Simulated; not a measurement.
**GaPNH (triplet): one geometry, many settings at distance Ga1–N2 = 3.361 Å**

What do other methods and options give for GaPNH (triplet) at this geometry, and how long do they take?

The runs use an electronic-structure code, Gaussian basis; the settings change from run to run.

31 further runs of the same task are left out: 6 for a known fault of the program, 1 for a mislabelled method, 21 that didn't finish, 3 set aside as unsound or not needed.

## (1) The system

The geometry derives from a PBE0/def2-TZVP stationary point (not a proven minimum). One bond is set to the value named and the two fragments are kept rigid. No spin-orbit coupling is included. The filled d shell of Ga may be among the frozen orbitals whatever the setting's name suggests; the logs give the count.

4 atoms, charge 0, spin multiplicity 3.

Atoms are counted from 1 here; the program's logs count them from 0.

Bond lengths: Ga1–H4 1.580 Å, N2–P3 1.530 Å.

Coordinates:

```xyz
4

Ga    0.0000   -0.4600    1.8196
N    -0.0001   -0.1106   -1.5232
P     0.0000   -0.2461   -3.0470
H     0.0001    0.8168    2.7506
```

## (2) MP2 on UHF/cc-pVDZ

Contents of in.yaml:

```yaml
crystal:
  periodic: [false, false, false]
  atoms:
    - {symbol: Ga, position_ang: [0.000021, -0.459971, 1.819585]}
    - {symbol: N, position_ang: [-0.000068, -0.110649, -1.523212]}
    - {symbol: P, position_ang: [-0.000011, -0.246136, -3.046954]}
    - {symbol: H, position_ang: [0.000057, 0.816756, 2.750581]}
basis:
  gaussian: {orbitals: cc-pVDZ}
magnetization: {spin_polarized: true, initial_magnetization: 2}
correlation: {method: mp2, electrons: outside_noble_gas}
```

The run is started by

```console
$ dft run in.yaml --threads 1 --pin off --events-out ev --progress --plain --max-ram 2393MiB
```

The log of the run:

```text
Functional definition: HF
  name "HF"
  cite "Fock, Z. Phys. 61, 126 (1930) doi:10.1007/BF01340294"
  parent pbe
  exchange = exact_x
  correlation = 0
696 factors; integrals over basis functions are off by at most 9.5e-4 eV
mean field evaluation 1: about -63093.0833 eV, gradient 2.6e1 eV
mean field evaluation 2: about -63093.0908 eV, gradient 2.6e1 eV
mean field evaluation 4: about -63097.6799 eV, gradient 3.7e0 eV
mean field evaluation 8: about -63099.3692 eV, gradient 4.3e-1 eV
mean field evaluation 16: about -63099.6975 eV, gradient 1.6e0 eV
mean field evaluation 32: about -63099.8817 eV, gradient 2.5e-1 eV
mean field evaluation 64: about -63096.2563 eV, gradient 3.4e-1 eV
mean field evaluation 96: about -63098.6204 eV, gradient 8.1e-3 eV
mean field evaluation 128: about -63099.5300 eV, gradient 6.1e-1 eV
mean field evaluation 160: about -63099.3715 eV, gradient 6.7e-4 eV
mean field evaluation 192: about -63099.4062 eV, gradient 2.1e0 eV
mean field -63099.88441035 eV, -2318.8779814425 hartree, gradient 7.5e-6 eV, S^2 2.893301; 14 other end points of the search recorded, 0 dependent functions left out
20 core orbitals not correlated, not the lowest: weight in the atoms' cores, before any rotation towards them, 0.843 or more for the frozen orbitals, at most 0.167 for the correlated occupied ones
reference -63099.88441035 eV, -2318.8779814425 hartree; 8, 6 occupied and 36, 38 virtual orbitals, 696 factors
second order -6.93659250 eV of doubles, -0.00000000 eV of singles
Total energy: -63106.82100284 eV, -2319.1328965149 hartree
```

Run time: 9 s. Hardware: 1 thread of Arm Neoverse V2, shared host.

From the report: ⟨S²⟩ of the determinant 2.893 (pure triplet: 2.00). The determinant is far from a pure spin state, so its energy mixes those of several spin states (harmless only where they are near-degenerate, as at dissociation).

## (3) MP2 on UHF/cc-pVDZ

Changes to in.yaml since step 2:

```diff
@@ -11 +11,2 @@
 correlation: {method: mp2, electrons: outside_noble_gas}
+accuracy: high
```

The command is unchanged.

The log of the run, shortened:

```text
Functional definition: HF
  name "HF"
  cite "Fock, Z. Phys. 61, 126 (1930) doi:10.1007/BF01340294"
  parent pbe
[...]
1272 factors; integrals over basis functions are off by at most 4.5e-9 eV
[...]
mean field -63099.88454939 eV, -2318.8779865522 hartree, gradient 2.2e-8 eV, S^2 2.893291; 14 other end points of the search recorded, 0 dependent functions left out
20 core orbitals not correlated, not the lowest: weight in the atoms' cores, before any rotation towards them, 0.844 or more for the frozen orbitals, at most 0.167 for the correlated occupied ones
reference -63099.88454939 eV, -2318.8779865522 hartree; 8, 6 occupied and 36, 38 virtual orbitals, 1272 factors
second order -6.93662395 eV of doubles, -0.00000000 eV of singles
Total energy: -63106.82117334 eV, -2319.1329027806 hartree
```

Wall time 13 s (1 thread of Arm Neoverse V2, shared host).

From the report: ⟨S²⟩ of the determinant 2.893 (pure triplet: 2.00). The determinant is far from a pure spin state, so its energy mixes those of several spin states (harmless only where they are near-degenerate, as at dissociation).

## (4) BCCD(T) on ROHF/STO-3G

Changes to in.yaml since step 3:

```diff
@@ -8,5 +8,6 @@
 basis:
-  gaussian: {orbitals: cc-pVDZ}
-magnetization: {spin_polarized: true, initial_magnetization: 2}
-correlation: {method: mp2, electrons: outside_noble_gas}
-accuracy: high
+  gaussian: {orbitals: STO-3G}
+magnetization: {spin_polarized: false, initial_magnetization: 2}
+correlation: {method: bccd_t, electrons: all}
+scf: {lower_state_search: off}
+output: {forces: true}
```

The command is unchanged.

The log of the run, shortened:

```text
Functional definition: HF
  name "HF"
  cite "Fock, Z. Phys. 61, 126 (1930) doi:10.1007/BF01340294"
  parent pbe
[...]
345 factors; integrals over basis functions are off by at most 4.6e-5 eV
[...]
mean field -62371.39607731 eV, -2292.1065289904 hartree, gradient 1.4e-6 eV, S^2 2.000000; 0 other end points of the search recorded, 0 dependent functions left out
reference -62371.39607731 eV, -2292.1065289904 hartree; 28, 26 occupied and 5, 7 virtual orbitals, 345 factors
second order -6.04446281 eV of doubles, -0.01220382 eV of singles
cycle   1  -5.10964919 eV  change    9.5e-1 eV  update   1.3e-1
[...]
cycle  92  -5.81502285 eV  change    2.0e-9 eV  update   6.5e-9
perturbative correction -0.09377160 eV, -0.0034460429 hartree
[...]
Total energy: -62377.30487176 eV, -2292.3236731814 hartree
Atom 0 at     0.000021    -0.459971     1.819585 Å, force    -0.000001    -0.344555    -0.081387 eV/Å
Atom 1 at    -0.000068    -0.110649    -1.523212 Å, force    -0.000000     0.167170     0.345570 eV/Å
Atom 2 at    -0.000011    -0.246136    -3.046954 Å, force     0.000005    -0.063754    -0.181129 eV/Å
Atom 3 at     0.000057     0.816756     2.750581 Å, force    -0.000004     0.241138    -0.083055 eV/Å
Dipole moment:     0.000015     0.194747    -0.375392 e Å
Checks for a lower state left out: starts, cluster_reference, orbital_swaps, neighbouring_geometries, increment
```

Run time: 80 s. Hardware: 1 thread of Arm Neoverse V2, shared host; peak memory 0.33 GiB.

From the report: correlation -5.9088 eV; largest double amplitude 0.22.

## (5) CCSDT(Q) on UHF/STO-3G

Changes to in.yaml since step 4:

```diff
@@ -9,5 +9,3 @@
   gaussian: {orbitals: STO-3G}
-magnetization: {spin_polarized: false, initial_magnetization: 2}
-correlation: {method: bccd_t, electrons: all}
-scf: {lower_state_search: off}
-output: {forces: true}
+magnetization: {spin_polarized: true, initial_magnetization: 2}
+correlation: {method: ccsdt_q, electrons: valence}
```

The command is unchanged.

The log of the run, shortened:

```text
Functional definition: HF
  name "HF"
  cite "Fock, Z. Phys. 61, 126 (1930) doi:10.1007/BF01340294"
  parent pbe
[...]
452 factors; integrals over basis functions are off by at most 4.1e-8 eV
[...]
mean field -62372.64110787 eV, -2292.1522830196 hartree, gradient 3.0e-10 eV, S^2 3.135776; 31 other end points of the search recorded, 0 dependent functions left out
determinant -62372.64110787 eV, -2292.1522830196 hartree, with singles and doubles -62377.18957207 eV, -2292.3194359960 hartree
determinant -62372.64010217 eV, -2292.1522460607 hartree, with singles and doubles -62377.17885371 eV, -2292.3190421036 hartree
determinant -62372.63996478 eV, -2292.1522410120 hartree, with singles and doubles -62377.18274874 eV, -2292.3191852430 hartree
determinant -62372.02170455 eV, -2292.1295203673 hartree, with singles and doubles -62376.61864253 eV, -2292.2984547224 hartree
[...]
determinant -62371.20023622 eV, -2292.0993319630 hartree, with no singles and doubles
determinant -62371.19926444 eV, -2292.0992962507 hartree, with no singles and doubles
determinant -62371.16880281 eV, -2292.0981768064 hartree, with singles and doubles -62376.94909010 eV, -2292.3105984464 hartree
determinant -62371.13050697 eV, -2292.0967694606 hartree, with singles and doubles -62376.88054706 eV, -2292.3080795361 hartree
[...]
15 core orbitals not correlated: weight in the atoms' cores, before any rotation towards them, 0.999 or more for the frozen orbitals, at most 0.001 for the correlated occupied ones
reference -62371.65818379 eV, -2292.1161612258 hartree; 13, 11 occupied and 5, 7 virtual orbitals, 452 factors
second order -3.61620668 eV of doubles, -0.00000000 eV of singles
cycle   1  -3.83515803 eV  change   -2.2e-1 eV  update   1.8e-1
[...]
cycle 100  -5.59919948 eV  change   1.3e-10 eV  update   1.5e-6
perturbative correction -0.08012620 eV, -0.0029445834 hartree
Total energy: -62377.33750947 eV, -2292.3248725950 hartree
```

Wall time 51 s (1 thread of Arm Neoverse V2, shared host); peak memory 0.26 GiB.

From the report: ⟨S²⟩ of the determinant 2.621 (pure triplet: 2.00); correlation -5.6793 eV; T1 0.073; largest double amplitude 0.24. The determinant is far from a pure spin state, so its energy mixes those of several spin states (harmless only where they are near-degenerate, as at dissociation).

## (6) NEVPT4(SD)(4,7)/STO-3G

Changes to in.yaml since step 5:

```diff
@@ -9,3 +9,3 @@
   gaussian: {orbitals: STO-3G}
-magnetization: {spin_polarized: true, initial_magnetization: 2}
-correlation: {method: ccsdt_q, electrons: valence}
+magnetization: {spin_polarized: false, initial_magnetization: 2}
+correlation: {method: fic_nevpt4_sd, electrons: all, active_space: {window: {electrons: 4, orbitals: 7}, states: [{multiplicity: 3, weights: [1, 0.5]}, {multiplicity: 5, weights: [1]}], root: 1}}
```

Same command.

The log of the run, shortened:

```text
Functional definition: HF
  name "HF"
  cite "Fock, Z. Phys. 61, 126 (1930) doi:10.1007/BF01340294"
  parent pbe
[...]
452 factors; integrals over basis functions are off by at most 4.1e-8 eV
[...]
mean field -62371.39621875 eV, -2292.1065341882 hartree, gradient 1.3e-6 eV, S^2 2.000000; 11 other end points of the search recorded, 0 dependent functions left out
reference -62371.39621875 eV, -2292.1065341882 hartree; 28, 26 occupied and 5, 7 virtual orbitals, 452 factors
state -62371.74583716 eV, -2292.1193824280 hartree
state -62371.24279321 eV, -2292.1008959036 hartree
state -62371.74583716 eV, -2292.1193824280 hartree; corrected -62376.93769550 eV, -2292.3101797025 hartree
state -62371.24279321 eV, -2292.1008959036 hartree; corrected -62376.43806490 eV, -2292.2918186170 hartree
state -62370.77681284 eV, -2292.0837714410 hartree
state -62370.77681284 eV, -2292.0837714410 hartree; corrected -62375.94920818 eV, -2292.2738534637 hartree
WARN: 2 active orbitals are nearly empty or full. The corrections depend on them more than the energy does, and are more stable in an active space without them
Total energy: -62376.43806490 eV, -2292.2918186170 hartree
```

Run time: 7 s. Hardware: 1 thread of Arm Neoverse V2, shared host.

From the report: 441 determinants; active occupations (of the averaged states) 1.56, 1.00, 0.81, 0.62, 0.00, 0.00, 0.00. The report marks this result as in doubt.

## (7) All runs side by side

 † marks a result that the program doubts.

```
                                                  level         correlated  functions  energy (eV)  time
                                     MP2 on UHF/cc-pVDZ  outside noble gas         64  -63106.8210   9 s
                                     MP2 on UHF/cc-pVDZ  outside noble gas         64  -63106.8212  13 s
                                 BCCD(T) on ROHF/STO-3G                all         33  -62377.3049  80 s
                                 CCSDT(Q) on UHF/STO-3G            valence         33  -62377.3375  51 s
NEVPT4(SD)(4,7)/STO-3G (excited root 1 of an average) †                all         33  -62376.4381   7 s
```

## (8) What came out

```
quantity                                                         value
    runs                                                             5
quickest  NEVPT4(SD)(4,7)/STO-3G (excited root 1 of an average) †, 7 s
 slowest                                  BCCD(T) on ROHF/STO-3G, 80 s
```

What this shows: Total energies in different bases, with other cores or another treatment of relativity can't be set against each other. BCCD(T) on ROHF/STO-3G took 11 times as long as NEVPT4(SD)(4,7)/STO-3G (excited root 1 of an average) †; the jobs differ in more than the method.
